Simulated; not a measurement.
# In (Im-3m): phonon calculation by linear response

What are the phonon frequencies of In (Im-3m)? Wanted for In (Im-3m): a phonon calculation by linear response.

This is In in the bcc structure; at room conditions it is tetragonal.

Computed with the Python package of the program. Level of theory: DFT PBEsol, plane waves, PAW.

### 1 The structure

It takes space group Im-3m (No. 229, cubic). The conventional cell has a = 3.765 Å, b = 3.765 Å, c = 3.765 Å, α = 90.00°, β = 90.00°, γ = 90.00°. In (site symmetry m-3m) is surrounded by 8 In at 3.26 Å.

No structure file is read: the coordinates are typed or built in the script.

### 2 Script

Contents of in_run.py:

```python
'''DFPT phonons of In.'''

from pathlib import Path
import warnings

import dft
import numpy as np

warnings.simplefilter('ignore', dft.DeckWarning)

material = (
    dft.Lattice.of([-1.8825, 1.8825, 1.8825], [1.8825, -1.8825, 1.8825], [1.8825, 1.8825, -1.8825])
    .atom('In', [0.0, 0.0, 0.0])
)

calculation = material.calculation()
calculation = calculation.functional('pbesol')
calculation = calculation.pseudopotentials('paw').occupations('fermi_dirac', width=0.1)
calculation = calculation.kpoints(10, 10, 10)
calculation = calculation.phonons('dfpt', points=[(0, 0, 0), (0.5, 0.5, 0.5), (0.5, 0.5, 0)])
out = calculation.run(runs_dir='runs')
ph = out.phonons

for q in ph.qpoints:
    thz = np.asarray(q.omega_inv_cm) / 33.35641
    print('q = ({:.2f}, {:.2f}, {:.2f})'.format(*q.q_frac), np.round(thz, 2) + 0.0, 'THz')
```

### 3 What the engine is handed

The package turns the script's settings into the engine's input:

```yaml
crystal:
  lattice:
    - [-1.8825, 1.8825, 1.8825]
    - [1.8825, -1.8825, 1.8825]
    - [1.8825, 1.8825, -1.8825]
  atoms:
    - { symbol: In, position: [0.0, 0.0, 0.0] }
kpoints:
  mp_grid:
    grid: [10, 10, 10]
hamiltonian:
  xc: pbesol
  pseudopotentials:
    kind: paw
scf:
  occupations:
    method: fermi_dirac
    width: 0.1
phonons:
  method: dfpt
  qpoints:
    - [0.0, 0.0, 0.0]
    - [0.5, 0.5, 0.5]
    - [0.5, 0.5, 0.0]
```

### 4 Launch

Launch:

```console
$ python in_run.py
```

Log:

```text
q = (0.00, 0.00, 0.00) [0. 0. 0.] THz
q = (0.50, 0.50, 0.50) [2.67 2.67 2.67] THz
q = (0.50, 0.50, 0.00) [-0.43  1.6   3.25] THz
```

Wall time 12 s (1 thread of Intel Xeon Platinum 8559C (Emerald Rapids), shared host); peak memory 0.65 GiB.

Lines on the test bed's own set-up are left out of the output.

### 5 The run's own record

From the engine's report, whether the script printed it or not:

```tsv
item	value
SCF cycles in all	8
k-points solved	47
plane waves	531
bands	11
valence electrons	13
free energy (eV)	-5525.40364
Fermi level (eV)	9.734
```

### 6 Phonon frequencies

Frequencies in cm⁻¹ (negative: imaginary):

| q | frequencies |
| --- | --- |
| 0.000 0.000 0.000 | 0 0 0 |
| 0.500 0.500 0.500 | 89 89 89 |
| 0.500 0.500 0.000 | -14 54 108 |

### 7 Summary of results

```
         quantity          value
      free energy  -5525.4036 eV
  gap on the mesh           none
highest frequency       108 cm⁻¹
 lowest frequency       -14 cm⁻¹
```

What this shows: A mode is imaginary (14i cm⁻¹), so the structure as given is not at a minimum, or not relaxed at these settings. Filled and empty levels meet on the mesh: no gap at this level. Caveats:
- The cell isn't relaxed first, so the values belong to this volume.
- For a metal this k-point mesh is coarse: on a finer one energies can move by several to tens of meV an atom and pressures by half a GPa or more, differences at one mesh by less.
- This isn't the structure that In takes at ambient conditions.
- The structure is taken as given; imaginary modes can come from an unrelaxed or unstable start. Phonons of metals also depend on mesh and smearing. Whether this is the phase that is stable at ambient conditions was not tested.
